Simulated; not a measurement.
**Al3Pt2: one candidate structure**

Where does Al3Pt2 go from the start given, structure listed in a database for this formula (P-3m1, No. 164)?

Method: DFT PBE, scalar-relativistic, plane waves, PAW.

### Step 1. The starting structure

The structure is trigonal, space group P-3m1 (No. 164). Conventional cell: a = 4.207 Å, b = 4.207 Å, c = 5.189 Å, α = 90.00°, β = 90.00°, γ = 120.00°. Around Al (site symmetry -3m) lie 6 Pt at 2.58 Å. Al (site symmetry 3m) is surrounded by 5 Pt at 2.49 to 2.69 Å and 3 Al at 2.87 Å. Around Pt (site symmetry 3m) lie 8 Al at 2.49 to 2.69 Å.

Structure file:

```xyz
5
Lattice="4.2071 0.0000 0.0000 -2.1036 3.6435 0.0000 0.0000 0.0000 5.1890" Properties=species:S:1:pos:R:3 pbc="T T T"
Al    0.0000    0.0000    0.0000
Al    0.0000    2.4290    3.3564
Al    2.1036    1.2145    1.8326
Pt    0.0000    2.4290    0.8620
Pt    2.1036    1.2145    4.3269
```

### Step 2. Probe: one point at the start

Contents of input.yaml:

```yaml
crystal:
  lattice:
    - [4.2071400339, 0.0, 0.0]
    - [-2.103570017, 3.6434901467, 0.0]
    - [0.0, 0.0, 5.18896172]
  atoms:
    - { symbol: Al, position: [0.0, 0.0, 0.0] }
    - { symbol: Al, position: [0.33333333, 0.66666667, 0.64683023] }
    - { symbol: Al, position: [0.66666667, 0.33333333, 0.35316977] }
    - { symbol: Pt, position: [0.33333333, 0.66666667, 0.1661255] }
    - { symbol: Pt, position: [0.66666667, 0.33333333, 0.8338745] }
basis:
  ecutwfc: 420
kpoints:
  mp_grid: { grid: [6, 6, 4] }
hamiltonian:
  xc: pbe
scf:
  occupations: { method: gaussian, width: 0.1 }
  lower_state_search: "off"
output:
  forces: true
  stress: true
  eigenvalues: true
```

On the command line:

```bash
$ dft run input.yaml --threads 1 --pin off --max-ram 2560MiB --backend cpu --events-out ev --progress --plain --runs-dir out
```

Log, shortened:

```text
[...]
SCF converged after 6 iterations
Free energy (F): -26663.453125 eV
[...]
E sigma→0 (E₀):  -26663.449276 eV
Entropy (-TS):   -0.007700 eV (-1.540 meV/atom)
Fermi energy:    14.022647 eV
[...]
--- Forces (eV/Å), atoms counted from 1 ---
  atom   1  Al     0.00000000     0.00000000     0.00000000
  atom   2  Al     0.00000000    -0.00000000    -0.04123081
  atom   3  Al    -0.00000000     0.00000000     0.04123081
  atom   4  Pt    -0.00000000     0.00000000     0.05977371
  atom   5  Pt     0.00000000    -0.00000000    -0.05977371
[...]
--- Stress (GPa, compression-positive) ---
        4.148027       0.000000      -0.000000
        0.000000       4.148027       0.000000
       -0.000000       0.000000       3.882033
  P = ⅓ Tr σ = 4.0594 GPa (40.594 kbar)
--- Band table (eV; the first three rows and the last of 24) ---
  k-point 0: bands = ["-85.2588", "-85.2530", "-39.5412", "-39.5089", "-39.5089", "-39.4923", "-39.4612", "-39.4612", "2.7902", "6.7267", "8.0028", "8.0028", "8.0035", "8.6548", "8.6548", "9.8105", "9.8105", "11.0219", "11.0219", "11.1265", "11.6873", "15.2929", "15.2929", "16.8946", [...]
[...]
```

Run time: 1.4 s. Hardware: 1 thread of Intel Xeon 6975P-C (Granite Rapids), shared host; peak memory 0.39 GiB.

The probe gives pressure 4.1 GPa, largest force 0.06 eV/Å, gap on this mesh none (metal). With stress or forces this large, a rough relaxation on a coarse mesh goes ahead of the careful one.

### Step 3. A loose first relaxation

input.yaml: that of step 2 with these lines changed.

```diff
@@ -24 +24,6 @@
   eigenvalues: true
+relax:
+  adjacent_minimum: "off"
+  f_tol: 0.04
+  max_steps: 70
+  cell: { stress_tol: 0.4 }
```

On the command line:

```bash
$ dft run input.yaml --threads 1 --pin off --max-ram 2560MiB --backend cpu --events-out ev --progress --plain --runs-dir out
```

Log:

```text
Warning: RAYON_NUM_THREADS=1 ignored (pool sized by the plan → 1); use --threads N
Engine: dft, x86_64-unknown-linux-gnu
Pseudopotentials: kind: paw
Pseudopotential: Al, paw, valence charge 3, recommended cutoff 420 eV (normal), Al.paw
Pseudopotential: Pt, paw, valence charge 18, recommended cutoff 420 eV (normal), Pt.paw
Functional definition: PBE
  parameter kappa = 0.804
  parameter beta = 0.06672455060314922
  exchange = pbe_x(kappa = kappa, mu = beta*pi^2/3)
  correlation = pbe_c(beta = beta)
Crystal: 5 atoms, lattice volume = 79.540 Å³
Basis set: ecut = 420 eV, 1535 PW (Γ), exchange–correlation on 60×60×72 points (8 copies of the dense FFT grid, shifted against one another)
Bands: 28, of which v1, the nominal top of the filled ones, is band 23 counted from 1 (22 counted from 0)
Symmetry: 12 space group operations
Space group: P-3m1 (ITA 164), of the structure as read, at distance tolerance 4.3e-5 Å
k-points: 24 of 144
Non-local potential: Al, projectors of the file, l = 0: 2, l = 1: 2, l = 2: 1
Non-local potential: Pt, projectors of the file, l = 0: 3, l = 1: 2, l = 2: 2, l = 3: 1
PAW form: soft (Blöchl's): semilocal exchange-correlation on the pseudo side does not see the compensation charge
PAW one-centre angular grid: Al, 110 points (default); XC on 64 Gauss nodes
PAW one-centre angular grid: Pt, 590 points (default); XC on 64 Gauss nodes
Initial density: superposition of atomic densities (neutral atoms: chi_scale 0, normalization atom), corrected by the library's trained network
Initial wavefunctions: pseudopotential atomic-orbital guess
Functional: x = pbe(κ = 0.804, μ = 0.2195149727645171), c = pbe(β = 0.06672455060314922)
SCF iter   1: F=—  HF=-26663.455318 eV  |F-HF|=—  |Δ(HF+E_count)|=         —  Δρ=4.37e-3  dr2=1.97e-2  ethr=1.77e-3  ⟨swp⟩=6.5  Hψ=3051  notcnv=0
preconditioner: auto → Kerker (q_TF=auto, 2.481 Å⁻¹)  [metal: Δε(μ)=0.072 eV  Ē_g=8.021 eV  σ=0.100 eV  W_gap=0.39  n_scr=22 (ndim 8)  ℏωp=22.4 eV  f_vac=0.004  D(μ)=1.53/eV (n_scr^D=8)]
SCF iter   2: F=—  HF=-26663.453056 eV  |F-HF|=—  |Δ(HF+E_count)|=   2.26e-3  Δρ=1.62e-3  dr2=1.63e-3  ethr=4.38e-5  ⟨swp⟩=2.1  Hψ=1155  notcnv=0
SCF iter   3: F=—  HF=-26663.453150 eV  |F-HF|=—  |Δ(HF+E_count)|=   9.32e-5  Δρ=7.58e-4  dr2=4.39e-4  ethr=3.61e-6  ⟨swp⟩=1.1  Hψ=673  notcnv=0
SCF iter   4: F=—  HF=-26663.453154 eV  |F-HF|=—  |Δ(HF+E_count)|=   4.15e-6  Δρ=9.67e-5  dr2=7.10e-6  ethr=9.75e-7  ⟨swp⟩=2.1  Hψ=942  notcnv=0
SCF iter   5: F=—  HF=-26663.453125 eV  |F-HF|=—  |Δ(HF+E_count)|=   2.87e-5  Δρ=2.66e-5  dr2=7.93e-7  ethr=1.58e-8  ⟨swp⟩=2.0  Hψ=995  notcnv=0
SCF iter   6: F=-26663.453125 eV  HF=-26663.453125 eV  |F-HF|=1.90e-8  |Δ(HF+E_count)|=   1.79e-7  Δρ=6.07e-6  dr2=4.31e-8  ethr=2.22e-10  ⟨swp⟩=9.2  Hψ=3200  notcnv=0
SCF 1 converged in 6 iterations: F = -26663.453125 eV  dr2 = 4.31e-8
relax step   1: F+E_penalty+E_count = -26663.45312532 eV  Δ(F+E_penalty+E_count) = +0.000e0 eV  max|allowed force component| = 5.977e-2 eV/Å  Δτ_max = 0.0000 Å  P = +4.059 GPa  Ω = 79.540 Å³  (6 SCF iters, dr2 threshold 1.00e-7 eV, accepted)
Crystal: 5 atoms, lattice volume = 82.432 Å³
Basis set: ecut = 420 eV, 1607 PW (Γ), exchange–correlation on 60×60×72 points (8 copies of the dense FFT grid, shifted against one another)
Initial density: handed on by an earlier stage of this run
Initial wavefunctions: those handed on with the density
iter 1 solved again at ethr=5.85e-5 eV; its pass at ethr=3.10e-3 eV (dr2=2.63e-2 eV) is discarded
SCF iter   1: F=—  HF=-26663.478833 eV  |F-HF|=—  |Δ(HF+E_count)|=         —  Δρ=4.61e-3  dr2=2.73e-2  ethr=5.85e-5  ⟨swp⟩=1.1  Hψ=3374  notcnv=0
preconditioner: auto → Kerker (q_TF=auto, 2.466 Å⁻¹)  [metal: Δε(μ)=0.085 eV  Ē_g=7.754 eV  σ=0.100 eV  W_gap=0.45  n_scr=22 (ndim 8)  ℏωp=22.0 eV  f_vac=0.005  D(μ)=1.43/eV (n_scr^D=8)]
SCF iter   2: F=—  HF=-26663.472932 eV  |F-HF|=—  |Δ(HF+E_count)|=   5.90e-3  Δρ=1.61e-3  dr2=1.63e-3  ethr=5.85e-5  ⟨swp⟩=2.3  Hψ=922  notcnv=0
SCF iter   3: F=—  HF=-26663.472738 eV  |F-HF|=—  |Δ(HF+E_count)|=   1.95e-4  Δρ=7.47e-4  dr2=2.87e-4  ethr=3.63e-6  ⟨swp⟩=2.1  Hψ=924  notcnv=0
SCF iter   4: F=—  HF=-26663.472696 eV  |F-HF|=—  |Δ(HF+E_count)|=   4.19e-5  Δρ=1.07e-4  dr2=1.56e-5  ethr=6.37e-7  ⟨swp⟩=2.4  Hψ=1166  notcnv=0
SCF iter   5: F=—  HF=-26663.472702 eV  |F-HF|=—  |Δ(HF+E_count)|=   5.97e-6  Δρ=3.45e-5  dr2=2.82e-6  ethr=3.47e-8  ⟨swp⟩=2.0  Hψ=956  notcnv=0
SCF iter   6: F=-26663.472702 eV  HF=-26663.472702 eV  |F-HF|=9.17e-8  |Δ(HF+E_count)|=   9.08e-7  Δρ=1.30e-5  dr2=2.49e-7  ethr=1.11e-9  ⟨swp⟩=3.2  Hψ=2590  notcnv=0
SCF 2 converged in 6 iterations: F = -26663.472702 eV  dr2 = 2.49e-7
relax step   2: F+E_penalty+E_count = -26663.47270241 eV  Δ(F+E_penalty+E_count) = -1.958e-2 eV  max|allowed force component| = 4.739e-2 eV/Å  Δτ_max = 0.0089 Å  P = -1.581 GPa  Ω = 82.432 Å³  energy of the carried Pulay correction = -1.156e-3 eV  (6 SCF iters, dr2 threshold 5.00e-7 eV, accepted)
Crystal: 5 atoms, lattice volume = 81.601 Å³
Basis set: ecut = 420 eV, 1595 PW (Γ), exchange–correlation on 60×60×72 points (8 copies of the dense FFT grid, shifted against one another)
iter 1 solved again at ethr=4.33e-6 eV; its pass at ethr=3.10e-3 eV (dr2=1.95e-3 eV) is discarded
SCF iter   1: F=—  HF=-26663.478116 eV  |F-HF|=—  |Δ(HF+E_count)|=         —  Δρ=1.30e-3  dr2=2.05e-3  ethr=4.33e-6  ⟨swp⟩=1.9  Hψ=3323  notcnv=0
preconditioner: auto → Kerker (q_TF=auto, 2.471 Å⁻¹)  [metal: Δε(μ)=0.077 eV  Ē_g=7.792 eV  σ=0.100 eV  W_gap=0.41  n_scr=22 (ndim 8)  ℏωp=22.1 eV  f_vac=0.004  D(μ)=1.50/eV (n_scr^D=8)]
SCF iter   2: F=—  HF=-26663.477664 eV  |F-HF|=—  |Δ(HF+E_count)|=   4.51e-4  Δρ=4.56e-4  dr2=1.16e-4  ethr=4.33e-6  ⟨swp⟩=2.3  Hψ=942  notcnv=0
SCF iter   3: F=—  HF=-26663.477621 eV  |F-HF|=—  |Δ(HF+E_count)|=   4.36e-5  Δρ=2.12e-4  dr2=2.18e-5  ethr=2.57e-7  ⟨swp⟩=1.9  Hψ=876  notcnv=0
SCF iter   4: F=—  HF=-26663.477620 eV  |F-HF|=—  |Δ(HF+E_count)|=   6.22e-7  Δρ=3.04e-5  dr2=1.42e-6  ethr=4.84e-8  ⟨swp⟩=2.1  Hψ=1162  notcnv=0
SCF iter   5: F=-26663.477620 eV  HF=-26663.477620 eV  |F-HF|=1.68e-8  |Δ(HF+E_count)|=   2.51e-7  Δρ=9.83e-6  dr2=1.87e-7  ethr=1.11e-9  ⟨swp⟩=5.0  Hψ=2665  notcnv=0
SCF 3 converged in 5 iterations: F = -26663.477620 eV  dr2 = 1.87e-7
relax step   3: F+E_penalty+E_count = -26663.47762034 eV  Δ(F+E_penalty+E_count) = -4.918e-3 eV  max|allowed force component| = 1.464e-2 eV/Å  Δτ_max = 0.0033 Å  P = -0.068 GPa  Ω = 81.601 Å³  energy of the carried Pulay correction = -8.282e-4 eV  (5 SCF iters, dr2 threshold 5.00e-7 eV, accepted)
Initial wavefunctions: pseudopotential atomic-orbital guess (no wavefunctions were taken with the density)
iter 1 solved again at ethr=1.04e-7 eV; its pass at ethr=3.10e-3 eV (dr2=4.66e-5 eV) is discarded
SCF iter   1: F=—  HF=-26663.478450 eV  |F-HF|=—  |Δ(HF+E_count)|=         —  Δρ=8.09e-5  dr2=5.87e-7  ethr=1.04e-7  ⟨swp⟩=3.5  Hψ=4843  notcnv=0
preconditioner: auto → Kerker (q_TF=auto, 2.471 Å⁻¹)  [metal: Δε(μ)=0.078 eV  Ē_g=7.800 eV  σ=0.100 eV  W_gap=0.42  n_scr=22 (ndim 8)  ℏωp=22.1 eV  f_vac=0.004  D(μ)=1.50/eV (n_scr^D=8)]
SCF iter   2: F=—  HF=-26663.478440 eV  |F-HF|=—  |Δ(HF+E_count)|=   1.05e-5  Δρ=4.13e-5  dr2=2.19e-7  ethr=1.31e-9  ⟨swp⟩=2.0  Hψ=1033  notcnv=0
SCF iter   3: F=—  HF=-26663.478446 eV  |F-HF|=—  |Δ(HF+E_count)|=   6.05e-6  Δρ=5.26e-6  dr2=3.95e-8  ethr=4.86e-10  ⟨swp⟩=2.5  Hψ=1161  notcnv=0
SCF iter   4: F=—  HF=-26663.478446 eV  |F-HF|=—  |Δ(HF+E_count)|=   2.29e-8  Δρ=2.94e-6  dr2=1.30e-8  ethr=8.77e-11  ⟨swp⟩=2.4  Hψ=955  notcnv=0
SCF iter   5: F=-26663.478446 eV  HF=-26663.478446 eV  |F-HF|=3.27e-11  |Δ(HF+E_count)|=   1.63e-8  Δρ=6.92e-7  dr2=3.46e-10  ethr=7.11e-12  ⟨swp⟩=3.7  Hψ=2618  notcnv=0
SCF 4 converged in 5 iterations: F = -26663.478446 eV  dr2 = 3.46e-10
relax step   4: F+E_penalty+E_count = -26663.47844597 eV  Δ(F+E_penalty+E_count) = -8.256e-4 eV  max|allowed force component| = 1.462e-2 eV/Å  Δτ_max = 0.0000 Å  P = -0.063 GPa  Ω = 81.601 Å³  stress off target by 1.20e-1 GPa  SCF on the basis re-selected at this cell (its energy is not comparable with the rows above)  (5 SCF iters)
basis re-selected at this cell: Δ(F+E_penalty+E_count) = -8.256e-4 eV, ΔP = +0.005 GPa vs the last step (what re-selecting the basis moved, of the pressure what is left beyond the Pulay correction that the steps carried, after the strain that the cell walked since its last selection, with what the two solves' SCF thresholds leave and, on support functions, any second-order correction that the steps lacked; it is no measure of the basis error at this ecutwfc). This SCF's stress stands 1.20e-1 GPa from its target on what of the cell is left free (relax.cell.stress_tol is 4.00e-1 GPa) and its largest allowed force component is 1.46e-2 eV/Å (relax.f_tol is 4.00e-2 eV/Å): within both
SCF converged after 5 iterations
Free energy (F): -26663.478446 eV
Harris-Foulkes:  -26663.478446 eV  (|F-HF|=3.27e-11)
Internal energy: -26663.470962 eV  (E = F + TS)
E sigma→0 (E₀):  -26663.474704 eV
Entropy (-TS):   -0.007484 eV (-1.497 meV/atom)
Fermi energy:    13.573629 eV
--- Per-component energies (eV) ---
  E_band       = -562.155562
  E_kinetic    = 1350.286241
  E_local      = -5291.575963  (includes V_loc(G=0)·N_el)
  E_nonlocal   = 424.820300
  E_hartree    = 2120.701235
  E_xc         = -647.048318
  E_vxc        = -698.317815  (∫ρ·V_xc dr)
  E_paw        = -20309.693647  (= ΣΔE_a)
  E_vpaw       = -588.772348  (= ΣTr[D̂ρ^β])
  E_aug_tail   = 0.000388  (compensation charges beyond the density's cutoff)
  E_ewald      = -4310.961199
  E_smearing   = -0.007484  (= −TS)
  E_closure    = 0.000000  (closes the sum)
  Σ components = -26663.478446   (vs F -26663.478446, Δ=0.00e0)
--- Forces (eV/Å), atoms counted from 1 ---
  atom   1  Al    -0.00000000    -0.00000000     0.00000000
  atom   2  Al    -0.00000000     0.00000000     0.00718322
  atom   3  Al    -0.00000000    -0.00000000    -0.00718322
  atom   4  Pt     0.00000000    -0.00000000    -0.01461793
  atom   5  Pt    -0.00000000     0.00000000     0.01461793
  max |Σ_I F_I| component: 2.78e-17 eV/Å
--- Stress (GPa, compression-positive) ---
       -0.034145       0.000000      -0.000000
        0.000000      -0.034145      -0.000000
       -0.000000      -0.000000      -0.119609
  P = ⅓ Tr σ = -0.0626 GPa (-0.626 kbar)
--- Band table (eV; the first three rows and the last of 24) ---
  k-point 0: bands = ["-85.6284", "-85.6235", "-39.9041", "-39.8691", "-39.8691", "-39.8607", "-39.8273", "-39.8273", "2.5478", "6.4493", "7.6755", "7.7355", "7.7355", "8.3824", "8.3824", "9.4522", "9.4522", "10.6372", "10.6372", "10.7383", "11.2785", "14.8186", "14.8186", "16.3190", "17.2932", "17.2932", "17.3503", "18.8561"]
  k-point 1: bands = ["-85.6284", "-85.6235", "-39.9038", "-39.8691", "-39.8691", "-39.8613", "-39.8274", "-39.8274", "2.8824", "5.7645", "7.5502", "7.6405", "7.6405", "8.3258", "8.3258", "9.6841", "9.6841", "9.9785", "10.6273", "10.6273", "13.5292", "15.1147", "15.1147", "15.8807", "17.0470", "17.0470", "17.1707", "18.4624"]
  k-point 2: bands = ["-85.6284", "-85.6235", "-39.9034", "-39.8690", "-39.8690", "-39.8619", "-39.8275", "-39.8275", "3.4627", "4.8033", "7.5640", "7.5640", "7.5934", "8.2579", "8.2579", "9.8004", "10.0187", "10.0187", "10.4951", "10.4951", "15.3056", "15.7653", "15.7653", "16.3785", "16.3952", "16.3952", "16.4602", "18.2331"]
  k-point 23: bands = ["-85.6259", "-85.6259", "-39.8986", "-39.8986", "-39.8771", "-39.8332", "-39.8332", "-39.8216", "6.4757", "6.7900", "6.7900", "7.1350", "7.1350", "8.2029", "8.8636", "8.9203", "8.9203", "9.7231", "10.5317", "10.5317", "10.9923", "10.9923", "11.0517", "13.6496", "18.3408", "19.4501", "19.4501", "20.4468"]
--- Relaxed structure (3 steps of the walk, 3 accepted, 1 SCFs on fresh bases) ---
  F+E_penalty+E_count = -26663.47844597 eV   max|allowed force component| = 1.462e-2 eV/Å   (the final SCF, on the basis selected at the relaxed cell)
  cell:  # Å, volume = 81.6009 Å³
    - [4.2453785797741, 2.913001947866766e-11, 2.5848828492229897e-18]
    - [-2.122689289912277, 3.6766056987521067, -5.169765698446011e-18]
    - [3.1881178299906624e-18, -5.521982061972591e-18, 5.227947469473729]
  atoms:
    - { symbol: Al, position: [-3.2284554399828734e-34, -3.7992751228009883e-35, 0.0] }
    - { symbol: Al, position: [0.33333333333333337, 0.6666666666666666, 0.6470349928300052] }
    - { symbol: Al, position: [0.6666666666666666, 0.3333333333333333, 0.35296500716999474] }
    - { symbol: Pt, position: [0.33333333333333337, 0.6666666666666666, 0.16720735578456147] }
    - { symbol: Pt, position: [0.6666666666666666, 0.3333333333333333, 0.8327926442154384] }
```

Run time: 5.8 s. Hardware: 1 thread of Intel Xeon 6975P-C (Granite Rapids), shared host; peak memory 0.41 GiB.

Step by step:

| step | energy from step 1 (eV/cell) | largest force component (eV/Å) | pressure (GPa) | volume (Å³) |
| --- | --- | --- | --- | --- |
| 1 | 0.0000 | 0.0598 | 4.06 | 79.54 |
| 2 | -0.0196 | 0.0474 | -1.58 | 82.43 |
| 3 | -0.0245 | 0.0146 | -0.07 | 81.60 |
| 4 | -0.0253 | 0.0146 | -0.06 | 81.60 |

Step 1 is the start. Step 4 repeats the geometry before it on a plane-wave basis chosen anew for that cell, so its energy need not be comparable with the rows above.

|  | before | after | change |
| --- | --- | --- | --- |
| a (Å) | 4.207 | 4.245 | +0.9 % |
| b (Å) | 4.207 | 4.245 | +0.9 % |
| c (Å) | 5.189 | 5.228 | +0.8 % |
| volume (Å³/atom) | 15.91 | 16.32 | +2.6 % |
| shortest distance (Å) | 2.494 | 2.509 | +0.6 % |
| space group (0.01 Å) | P-3m1 | P-3m1 | same |

Forces and stress were held to the start's 12 operations: a distortion of lower symmetry was not tested.

### Step 4. Full relaxation

Contents of input.yaml:

```yaml
crystal:
  lattice:
    - [4.2453785798, 0.0, 0.0]
    - [-2.1226892899, 3.6766056988, 0.0]
    - [0.0, 0.0, 5.2279474695]
  atoms:
    - { symbol: Al, position: [0.0, 0.0, 0.0] }
    - { symbol: Al, position: [0.3333333333, 0.6666666667, 0.6470349928] }
    - { symbol: Al, position: [0.6666666667, 0.3333333333, 0.3529650072] }
    - { symbol: Pt, position: [0.3333333333, 0.6666666667, 0.1672073558] }
    - { symbol: Pt, position: [0.6666666667, 0.3333333333, 0.8327926442] }
basis:
  ecutwfc: 420
kpoints:
  mp_grid: { grid: [12, 12, 8] }
hamiltonian:
  xc: pbe
scf:
  occupations: { method: gaussian, width: 0.1 }
output:
  forces: true
  stress: true
  eigenvalues: true
relax:
  adjacent_minimum: "off"
  f_tol: 0.01
  max_steps: 80
  cell: { stress_tol: 0.05 }
```

On the command line:

```bash
$ dft run input.yaml --threads 1 --pin off --max-ram 2560MiB --backend cpu --events-out ev --progress --plain --runs-dir out
```

Log, shortened:

```text
Warning: RAYON_NUM_THREADS=1 ignored (pool sized by the plan → 1); use --threads N
[...]
Pseudopotentials: kind: paw
Pseudopotential: Al, paw, valence charge 3, recommended cutoff 420 eV (normal), Al.paw
Pseudopotential: Pt, paw, valence charge 18, recommended cutoff 420 eV (normal), Pt.paw
Functional definition: PBE
[...]
Crystal: 5 atoms, lattice volume = 81.601 Å³
Basis set: ecut = 420 eV, 1595 PW (Γ), exchange–correlation on 60×60×72 points (8 copies of the dense FFT grid, shifted against one another)
Bands: 28, of which v1, the nominal top of the filled ones, is band 23 counted from 1 (22 counted from 0)
Symmetry: 12 space group operations
Space group: P-3m1 (ITA 164), of the structure as read, at distance tolerance 4.3e-5 Å
k-points: 131 of 1152
[...]
SCF iter   1: F=—  HF=-26663.467770 eV  |F-HF|=—  |Δ(HF+E_count)|=         —  Δρ=4.13e-3  dr2=1.88e-2  ethr=1.77e-3  ⟨swp⟩=6.4  Hψ=16633  notcnv=0
[...]
        0.000000      -0.000000       0.017956
  P = ⅓ Tr σ = 0.0026 GPa (0.026 kbar)
--- Band table (eV; the first three rows and the last of 131) ---
[... band rows left out ...]
[...]
--- Relaxed structure (3 steps of the walk, 3 accepted, 1 SCFs on fresh bases) ---
  F+E_penalty+E_count = -26663.46592595 eV   max|allowed force component| = 2.292e-3 eV/Å   (the final SCF, on the basis selected at the relaxed cell)
  cell:  # Å, volume = 81.5235 Å³
    - [4.2420992486636555, 0.0, 0.0]
    - [-2.1210496243318278, 3.673765714717607, 2.4378823087246524e-32]
    - [0.0, 3.4665454201451657e-32, 5.231071241262901]
  atoms:
    - { symbol: Al, position: [6.592120377559541e-36, -8.359512699242284e-35, 2.903401478945764e-20] }
    - { symbol: Al, position: [0.33333333333333337, 0.6666666666666667, 0.6469129968001801] }
    - { symbol: Al, position: [0.6666666666666667, 0.33333333333333337, 0.35308700319982] }
    - { symbol: Pt, position: [0.33333333333333337, 0.6666666666666667, 0.16681486328147996] }
    - { symbol: Pt, position: [0.6666666666666667, 0.33333333333333337, 0.8331851367185203] }
```

It took 28 s on 1 thread of Intel Xeon 6975P-C (Granite Rapids), shared host; peak memory 0.55 GiB.

Relaxation path:

| step | E - E(step 1) (eV/cell) | largest force component (eV/Å) | pressure (GPa) | volume (Å³) |
| --- | --- | --- | --- | --- |
| 1 | 0.0000 | 0.0362 | -0.12 | 81.60 |
| 2 | -0.0002 | 0.0110 | 0.08 | 81.48 |
| 3 | -0.0002 | 0.0022 | 0.00 | 81.52 |
| 4 | -0.0002 | 0.0023 | 0.00 | 81.52 |

Step 1 is the start. Step 4 repeats the geometry before it on a plane-wave basis chosen anew for that cell, so its energy need not be comparable with the rows above.

|  | before | after | change |
| --- | --- | --- | --- |
| a (Å) | 4.245 | 4.242 | -0.1 % |
| b (Å) | 4.245 | 4.242 | -0.1 % |
| c (Å) | 5.228 | 5.231 | +0.1 % |
| volume (Å³/atom) | 16.32 | 16.30 | -0.1 % |
| shortest distance (Å) | 2.509 | 2.511 | +0.1 % |
| space group (0.01 Å) | P-3m1 | P-3m1 | same |

The run keeps the 12 symmetry operations of the start, so it could not have lowered the symmetry.

### Step 5. Results

Formation energies count from the elements, computed with the same settings in runs not shown here.

| quantity | value |
| --- | --- |
| cell | a = 4.242 Å, b = 4.242 Å, c = 5.231 Å, α = 90.00°, β = 90.00°, γ = 120.00° |
| space group | P-3m1 (No. 164) |
| volume | 16.30 Å³/atom |
| gap on the mesh | none (metal) |
| formation energy from the elements | -0.983 eV/atom |

**Reading.** The space group stayed P-3m1, and from the first guess the volume went from 15.91 to 16.30 Å³/atom. With -0.98 eV/atom it lies under the elements, which doesn't yet make it stable against other compounds of them. Spin-orbit coupling is left out for Pt.
